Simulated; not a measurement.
# CdH2O2 (Cd2H2O3 with H2O): loss of molecules, part 3 of 3

This session takes CdH2O2 (Cd2H2O3 with H2O) and sets out to take its H2O out and relax what is left.

DFT PBE+D3(BJ), scalar-relativistic, plane waves, PAW. Earlier steps stand in the parts before.

### Step 8. Relaxing cell and atoms

input.yaml

```yaml
crystal:
  lattice:
    - [3.3387177293, -4.8865248134, -0.2237806685]
    - [3.3387177293, 4.8865248134, -0.2237806685]
    - [-1.9357716562, 0.0, 2.6088496574]
  atoms:
    - { symbol: Cd, position: [0.1238474527, 0.8204079542, 0.0214392238] }
    - { symbol: Cd, position: [0.8204079542, 0.1238474527, 0.0214392238] }
    - { symbol: H, position: [0.3192582229, 0.5301250608, 0.3176257848] }
    - { symbol: H, position: [0.5301250608, 0.3192582229, 0.3176257848] }
    - { symbol: O, position: [1.1085393154, 1.1085393154, 0.748530046] }
    - { symbol: O, position: [0.3589753888, 0.720407586, 0.5658439165] }
    - { symbol: O, position: [0.720407586, 0.3589753888, 0.5658439165] }
basis:
  ecutwfc: 420
kpoints:
  mp_grid: { grid: [6, 6, 10] }
hamiltonian:
  xc: pbe
  dispersion: d3bj
scf:
  occupations: { method: gaussian, width: 0.02 }
output:
  forces: true
  stress: true
  eigenvalues: true
  write_density: true
  write_potential: true
  elf: true
  volumetric_format: npy
relax:
  adjacent_minimum: "off"
  f_tol: 0.04
  max_steps: 70
  cell: { stress_tol: 0.2 }
```

Command:

```bash
$ dft run input.yaml --threads 2 --pin off --max-ram 5120MiB --backend cpu --events-out ev --progress --plain --runs-dir out
```

What it wrote:

```text
Warning: RAYON_NUM_THREADS=2 ignored (pool sized by the plan → 2); use --threads N
Engine: dft, aarch64-unknown-linux-gnu
Pseudopotentials: kind: paw
Pseudopotential: Cd, paw, valence charge 20, recommended cutoff 420 eV (normal), Cd.paw
Pseudopotential: H, paw, valence charge 1, recommended cutoff 420 eV (normal), H.paw
Pseudopotential: O, paw, valence charge 6, recommended cutoff 420 eV (normal), O.paw
Functional definition: PBE
  parameter kappa = 0.804
  parameter beta = 0.06672455060314922
  exchange = pbe_x(kappa = kappa, mu = beta*pi^2/3)
  correlation = pbe_c(beta = beta)
Crystal: 7 atoms, lattice volume = 80.892 Å³
Basis set: ecut = 420 eV, 1589 PW (Γ), exchange–correlation on 80×80×48 points (8 copies of the dense FFT grid, shifted against one another)
Bands: 37, of which v1, the nominal top of the filled ones, is band 30 counted from 1 (29 counted from 0)
Symmetry: 2 space group operations
Space group: Cm (ITA 8), of the structure as read, at distance tolerance 4.3e-5 Å
k-points: 110 of 360 (time reversal used)
Non-local potential: Cd, projectors of the file, l = 0: 3, l = 1: 2, l = 2: 2, l = 3: 1
Non-local potential: H, projectors of the file, l = 0: 2, l = 1: 1
Non-local potential: O, projectors of the file, l = 0: 2, l = 1: 2, l = 2: 1
PAW form: soft (Blöchl's): semilocal exchange-correlation on the pseudo side does not see the compensation charge
PAW one-centre angular grid: Cd, 590 points (default); XC on 64 Gauss nodes
PAW one-centre angular grid: H, 110 points (default); XC on 64 Gauss nodes
PAW one-centre angular grid: O, 110 points (default); XC on 64 Gauss nodes
Initial density: superposition of atomic densities (neutral atoms: chi_scale 0, normalization atom), corrected by the library's trained network
Initial wavefunctions: pseudopotential atomic-orbital guess
Functional: x = pbe(κ = 0.804, μ = 0.2195149727645171), c = pbe(β = 0.06672455060314922)
SCF iter   1: F=—  HF=-18243.298259 eV  |F-HF|=—  |Δ(HF+E_count)|=         —  Δρ=2.72e-3  dr2=4.00e-3  ethr=1.77e-3  ⟨swp⟩=6.0  Hψ=15408  notcnv=0
preconditioner: auto → Resta (q_TF=auto, 2.596 Å⁻¹)  ε∞=4.8  [insulator: Δε(μ)=0.880 eV  Ē_g=14.012 eV  σ=0.020 eV  W_gap=1.00  n_scr=26 (ndim 8)  ℏωp=27.4 eV  f_vac=0.114  D(μ)=0.00/eV (n_scr^D=0)  ε∞_Penn≈4.8]
SCF iter   2: F=—  HF=-18243.297845 eV  |F-HF|=—  |Δ(HF+E_count)|=   4.14e-4  Δρ=1.43e-3  dr2=9.23e-4  ethr=6.67e-6  ⟨swp⟩=2.1  Hψ=7921  notcnv=0  defer=230
SCF iter   3: F=—  HF=-18243.297335 eV  |F-HF|=—  |Δ(HF+E_count)|=   5.10e-4  Δρ=6.84e-4  dr2=3.50e-4  ethr=1.54e-6  ⟨swp⟩=2.0  Hψ=6330  notcnv=0  defer=230
SCF iter   4: F=—  HF=-18243.297338 eV  |F-HF|=—  |Δ(HF+E_count)|=   3.13e-6  Δρ=1.78e-4  dr2=3.32e-5  ethr=5.84e-7  ⟨swp⟩=2.0  Hψ=6430  notcnv=0  defer=230
SCF iter   5: F=—  HF=-18243.297378 eV  |F-HF|=—  |Δ(HF+E_count)|=   4.04e-5  Δρ=1.64e-4  dr2=2.04e-5  ethr=5.53e-8  ⟨swp⟩=2.1  Hψ=6235  notcnv=0  defer=230
SCF iter   6: F=—  HF=-18243.297379 eV  |F-HF|=—  |Δ(HF+E_count)|=   1.09e-6  Δρ=3.45e-5  dr2=8.26e-7  ethr=3.40e-8  ⟨swp⟩=2.0  Hψ=6208  notcnv=0  defer=230
SCF iter   7: F=-18243.297381 eV  HF=-18243.297381 eV  |F-HF|=1.64e-7  |Δ(HF+E_count)|=   1.18e-6  Δρ=9.66e-6  dr2=9.47e-8  ethr=1.67e-10  ⟨swp⟩=12.0  Hψ=29621  notcnv=0
SCF 1 converged in 7 iterations: F = -18243.297381 eV  dr2 = 9.47e-8
relax step   1: F+E_penalty+E_count = -18243.29738068 eV  Δ(F+E_penalty+E_count) = +0.000e0 eV  max|allowed force component| = 1.561e-2 eV/Å  Δτ_max = 0.0000 Å  P = -0.016 GPa  Ω = 80.892 Å³  (7 SCF iters, dr2 threshold 1.00e-7 eV, accepted)
Initial density: handed on by an earlier stage of this run
Initial wavefunctions: pseudopotential atomic-orbital guess (no wavefunctions were taken with the density)
iter 1 solved again at ethr=1.24e-7 eV; its pass at ethr=3.10e-3 eV (dr2=7.44e-5 eV) is discarded
SCF iter   1: F=—  HF=-18243.297376 eV  |F-HF|=—  |Δ(HF+E_count)|=         —  Δρ=9.65e-6  dr2=9.77e-8  ethr=1.24e-7  ⟨swp⟩=4.0  Hψ=26701  notcnv=0
preconditioner: auto → Resta (q_TF=auto, 2.596 Å⁻¹)  ε∞=4.8  [insulator: Δε(μ)=0.901 eV  Ē_g=14.016 eV  σ=0.020 eV  W_gap=1.00  n_scr=26 (ndim 8)  ℏωp=27.4 eV  f_vac=0.113  D(μ)=0.00/eV (n_scr^D=0)  ε∞_Penn≈4.8]
SCF iter   2: F=—  HF=-18243.297381 eV  |F-HF|=—  |Δ(HF+E_count)|=   4.14e-6  Δρ=6.29e-6  dr2=4.33e-8  ethr=1.63e-10  ⟨swp⟩=2.4  Hψ=6245  notcnv=0
SCF iter   3: F=—  HF=-18243.297381 eV  |F-HF|=—  |Δ(HF+E_count)|=   8.29e-8  Δρ=4.88e-6  dr2=2.63e-8  ethr=7.22e-11  ⟨swp⟩=2.0  Hψ=6098  notcnv=0
SCF iter   4: F=—  HF=-18243.297381 eV  |F-HF|=—  |Δ(HF+E_count)|=   3.48e-8  Δρ=1.00e-6  dr2=1.22e-9  ethr=4.38e-11  ⟨swp⟩=2.0  Hψ=6352  notcnv=0
SCF iter   5: F=-18243.297381 eV  HF=-18243.297381 eV  |F-HF|=6.91e-11  |Δ(HF+E_count)|=   1.11e-9  Δρ=4.94e-7  dr2=1.85e-10  ethr=1.87e-12  ⟨swp⟩=7.0  Hψ=19707  notcnv=0
SCF 2 converged in 5 iterations: F = -18243.297381 eV  dr2 = 1.85e-10
relax step   2: F+E_penalty+E_count = -18243.29738073 eV  Δ(F+E_penalty+E_count) = -4.738e-8 eV  max|allowed force component| = 1.565e-2 eV/Å  Δτ_max = 0.0000 Å  P = -0.016 GPa  Ω = 80.892 Å³  stress off target by 1.13e-1 GPa  SCF on the basis re-selected at this cell (its energy is not comparable with the rows above)  (5 SCF iters)
basis re-selected at this cell: Δ(F+E_penalty+E_count) = -4.738e-8 eV, ΔP = +0.000 GPa vs the last step (what re-selecting the basis moved, of the pressure what is left beyond the Pulay correction that the steps carried, after the strain that the cell walked since its last selection, with what the two solves' SCF thresholds leave and, on support functions, any second-order correction that the steps lacked; it is no measure of the basis error at this ecutwfc). This SCF's stress stands 1.13e-1 GPa from its target on what of the cell is left free (relax.cell.stress_tol is 2.00e-1 GPa) and its largest allowed force component is 1.56e-2 eV/Å (relax.f_tol is 4.00e-2 eV/Å): within both
SCF converged after 5 iterations
Free energy (F): -18243.297381 eV
Harris-Foulkes:  -18243.297381 eV  (|F-HF|=6.91e-11)
Internal energy: -18243.297381 eV  (E = F + TS)
E sigma→0 (E₀):  -18243.297381 eV
Fermi energy:    7.965352 eV
--- Per-component energies (eV) ---
  E_band       = -969.626661
  E_kinetic    = 1561.463046
  E_local      = -8363.935653  (includes V_loc(G=0)·N_el)
  E_nonlocal   = 218.884467
  E_hartree    = 3777.437767
  E_xc         = -590.881850
  E_vxc        = -746.374434  (∫ρ·V_xc dr)
  E_paw        = -8645.510199  (= ΣΔE_a)
  E_vpaw       = -1194.544774  (= ΣTr[D̂ρ^β])
  E_aug_tail   = 0.004907  (compensation charges beyond the density's cutoff)
  E_ewald      = -6199.630032
  E_disp       = -1.129834  (pairwise vdW)
  E_smearing   = -0.000000  (= −TS)
  E_closure    = 0.000000  (closes the sum)
  Σ components = -18243.297381   (vs F -18243.297381, Δ=0.00e0)
--- Forces (eV/Å), atoms counted from 1 ---
  atom   1  Cd    -0.00743653     0.00433115    -0.00161557
  atom   2  Cd    -0.00743653    -0.00433115    -0.00161557
  atom   3  H     -0.00649090    -0.00522449    -0.01489785
  atom   4  H     -0.00649090     0.00522449    -0.01489785
  atom   5  O      0.01564756     0.00000000     0.00252576
  atom   6  O      0.00610150     0.00014978     0.01524735
  atom   7  O      0.00610150    -0.00014978     0.01524735
  max |Σ_I F_I| component: 6.37e-6 eV/Å
--- Stress (GPa, compression-positive) ---
       -0.075026       0.000000      -0.049878
        0.000000       0.075720      -0.000000
       -0.049878      -0.000000      -0.048385
  P = ⅓ Tr σ = -0.0159 GPa (-0.159 kbar)
--- Band table (eV; the first three rows and the last of 110) ---
  k-point 0: bands = ["-92.8248", "-92.8234", "-53.9687", "-53.9682", "-53.9306", "-53.9197", "-53.8635", "-53.8546", "-10.9924", "-10.5714", "-8.5620", "0.1329", "0.3951", "0.6840", "0.6927", "0.8319", "1.1288", "1.1474", "1.1532", "1.3317", "1.4058", "1.6361", "2.6522", "4.2883", "5.2346", "5.9535", "6.2463", "6.4543", "6.7795", "7.3498", "8.4155", "14.2128", "14.7409", "16.1422", "16.2272", "16.3370", "17.4474"]
  k-point 1: bands = ["-92.8247", "-92.8234", "-53.9689", "-53.9678", "-53.9310", "-53.9202", "-53.8640", "-53.8552", "-10.9490", "-10.5761", "-8.5595", "0.1909", "0.4345", "0.6569", "0.7097", "0.7393", "1.0892", "1.1088", "1.1545", "1.3160", "1.3856", "1.7633", "2.6658", "4.4185", "5.3265", "5.9497", "6.0123", "6.3347", "6.4841", "7.2427", "9.0990", "14.0053", "14.5392", "15.8413", "15.8730", "17.1362", "18.3016"]
  k-point 2: bands = ["-92.8245", "-92.8233", "-53.9695", "-53.9667", "-53.9320", "-53.9215", "-53.8655", "-53.8568", "-10.8379", "-10.5885", "-8.5454", "0.3181", "0.3339", "0.5907", "0.7503", "0.7771", "1.0019", "1.0168", "1.2298", "1.2336", "1.3730", "2.0394", "2.6989", "4.6187", "5.0635", "5.6781", "5.7980", "6.2693", "6.5128", "6.9728", "10.3404", "13.6534", "14.3153", "15.6739", "15.8124", "17.5950", "18.4054"]
  k-point 109: bands = ["-92.8243", "-92.8229", "-53.9681", "-53.9673", "-53.9347", "-53.9252", "-53.8703", "-53.8592", "-10.7194", "-10.4649", "-8.4480", "-0.0036", "0.4268", "0.4485", "0.7000", "0.8754", "0.8953", "0.9024", "1.1924", "1.3267", "1.6371", "2.6133", "2.9676", "3.5817", "4.7242", "5.1626", "6.1304", "6.3502", "7.0199", "7.0739", "12.7597", "13.6588", "13.6899", "14.7149", "15.6725", "16.6381", "17.4408"]
--- Relaxed structure (1 steps of the walk, 1 accepted, 1 SCFs on fresh bases) ---
  F+E_penalty+E_count = -18243.29738073 eV   max|allowed force component| = 1.565e-2 eV/Å   (the final SCF, on the basis selected at the relaxed cell)
  cell:  # Å, volume = 80.8918 Å³
    - [3.3387177293, -4.8865248134, -0.2237806685]
    - [3.3387177293, 4.8865248134, -0.2237806685]
    - [-1.9357716562, 0.0, 2.6088496574]
  atoms:
    - { symbol: Cd, position: [0.12384745269999997, 0.8204079541999999, 0.021439223800000004] }
    - { symbol: Cd, position: [0.8204079541999999, 0.12384745269999997, 0.021439223800000004] }
    - { symbol: H, position: [0.3192582229, 0.5301250607999999, 0.3176257848] }
    - { symbol: H, position: [0.5301250607999999, 0.3192582229, 0.3176257848] }
    - { symbol: O, position: [1.1085393153999998, 1.1085393153999998, 0.748530046] }
    - { symbol: O, position: [0.3589753888000001, 0.720407586, 0.5658439165] }
    - { symbol: O, position: [0.720407586, 0.3589753888000001, 0.5658439165] }
```

It took 32 s on 2 threads of Arm Neoverse V2, shared host; peak memory 0.51 GiB.

Relaxation path:

| step | energy from step 1 (eV/cell) | largest force component (eV/Å) | pressure (GPa) | volume (Å³) |
| --- | --- | --- | --- | --- |
| 1 | 0.0000 | 0.0156 | -0.02 | 80.89 |
| 2 | 0.0000 | 0.0156 | -0.02 | 80.89 |

Step 1 is the start. Step 2 repeats the geometry before on a plane-wave basis chosen anew for that cell, so the energy can jump there without any move; the table keeps such jumps.

| input's cell | before | after | change |
| --- | --- | --- | --- |
| a (Å) | 5.922 | 5.922 | -0.0 % |
| b (Å) | 5.922 | 5.922 | -0.0 % |
| c (Å) | 3.249 | 3.249 | +0.0 % |
| volume (Å³/atom) | 11.56 | 11.56 | +0.0 % |

Axes a, b and c in the maps are those of this run's conventional cell (a, b, c = 5.534, 9.773, 3.249 Å).

Density in a lattice plane of the grid's cell (edges 5.53 and 9.77 Å, at 0.514 of the third edge), which holds H and O.

Ten even steps from ' ' (0.02 e/Å³) to '@' (6.88 e/Å³):
```
  ----..                    
            ::..            
            ::**##::        
            ::%%%%::        
....          ....          
%%%%::                    ::
**##::                    ::
..                        ::
                ----..      
              ..%%@@--      
                ----..      
..                        ::
**##::                    ::
%%%%::                    ::
....          ....          
            ::%%%%::        
            ::**##::        
            ::..            
  ----..                    
..%%@@--                    
```
Columns run along the first of these edges and rows up along the second, over one cell in 14 and 20 even steps from the bottom left corner. Atoms in the plane (fractional): H at (0.42, 0.89), H at (0.92, 0.39), H at (0.42, 0.11), H at (0.92, 0.61), O at (0.11, 0.00), O at (0.61, 0.50), O at (0.04, 0.32), O at (0.54, 0.82), O at (0.04, 0.68), O at (0.54, 0.18).

ELF in the same plane.

Ten even steps from '0' (0.01) to '9' (0.97):
```
78884154210002
14530798762000
00000686684011
11000476684001
87510168751016
66840011100047
66840110000068
87620001453079
42100027888415
00000158658710
42100027888415
87620001453079
66840110000068
66840011100047
87510168751016
11000476684001
00000686684011
14530798762000
78884154210002
86587100000015
```
Columns run along the first of these edges and rows up along the second, over one cell in 14 and 20 even steps from the bottom left corner. Atoms in the plane (fractional): H at (0.42, 0.89), H at (0.92, 0.39), H at (0.42, 0.11), H at (0.92, 0.61), O at (0.11, 0.00), O at (0.61, 0.50), O at (0.04, 0.32), O at (0.54, 0.82), O at (0.04, 0.68), O at (0.54, 0.18).

Both are smooth fields of the valence electrons: close to the nuclei they are not physical.

Maxima of ELF outside the ion cores: 0.97 at H; 0.87 beside O, off the lines to its neighbours, 0.6 Å from O; 0.85 in the shell around O, 0.6 Å from O.

### Step 9. A further run, with the input changed

input.yaml, as its differences from that of step 8:

```diff
@@ -14,3 +14,3 @@
 basis:
-  ecutwfc: 420
+  ecutwfc: "40 Ry/bohr"
 kpoints:
@@ -22,10 +22,7 @@
   occupations: { method: gaussian, width: 0.02 }
+  max_iter: 100
 output:
   forces: true
+  eigenvalues: true
   stress: true
-  eigenvalues: true
-  write_density: true
-  write_potential: true
-  elf: true
-  volumetric_format: npy
 relax:
```

Command:

```bash
$ dft run input.yaml --threads 2 --pin off --max-ram 5120MiB --backend cpu --events-out ev --progress --plain --runs-dir out
```

What it wrote:

```text
Error: YAML parse error: error: line 15 column 12: unknown unit factor `Ry/bohr`
  --> <input>:15:12
   |
13 |     - { symbol: O, position: [0.720407586, 0.3589753888, 0.5658439165] }
14 | basis:
15 |   ecutwfc: "40 Ry/bohr"
   |            ^ unknown unit factor `Ry/bohr`
16 | kpoints:
17 |   mp_grid: { grid: [6, 6, 10] }
   |
```

Wall time 0.02 s (2 threads of Arm Neoverse V2, shared host); peak memory 0.021 GiB.

### Step 10. Why it ended so

The program refused the input before any cycle. It says: «line 15 column 12: unknown unit factor `Ry/bohr`»

In the input, basis.ecutwfc is 40 Ry/bohr. A slip in the unit of the value.

The cure: set basis.ecutwfc to 420.

### Step 11. Comparison

Reference energies from separate runs at this level: H2O alone in a box -599.233 eV. All energies are at zero smearing, without zero-point or thermal terms.

| case | formula | energy (eV/cell) | energy per molecule lost (eV) | the same, nothing relaxed (eV) | ΔV (%) | Δ of the computed cell's vectors (%) | space group | gap (eV) |
| --- | --- | --- | --- | --- | --- | --- | --- | --- |
| all H2O taken out | Cd2H2O3 | -18243.2974 | 1.42 | 2.32 | -19.7 | -3.1 -3.1 -6.0 | Cm | 0.90 |

### Step 12. Summary of results

This closing draws on all 3 parts. Changes of volume or cell count from the first structure of part 1.

| quantity | value |
| --- | --- |
| all H2O taken out | 1.42 eV, volume -19.7 %, gap 0.90 eV |
| step 4, run with occupations.width 0.005, eigensolver.kind davidson (against step 3) | 0.0 meV/atom |
| step 9, run with ecutwfc 40 Ry/bohr (against step 8) | refused |

**Reading.** Moving H2O into the gas costs 137 kJ/mol a molecule, down from 224 before the rest relaxes. The emptied cells are the nearest minima, not the stable phases of those compositions, and the gas's entropy, which drives the loss on heating, is left out. Where host atoms shift by more than 1 Å or the volume changes by a third, the framework has rearranged and the figure no longer describes a step within one framework.
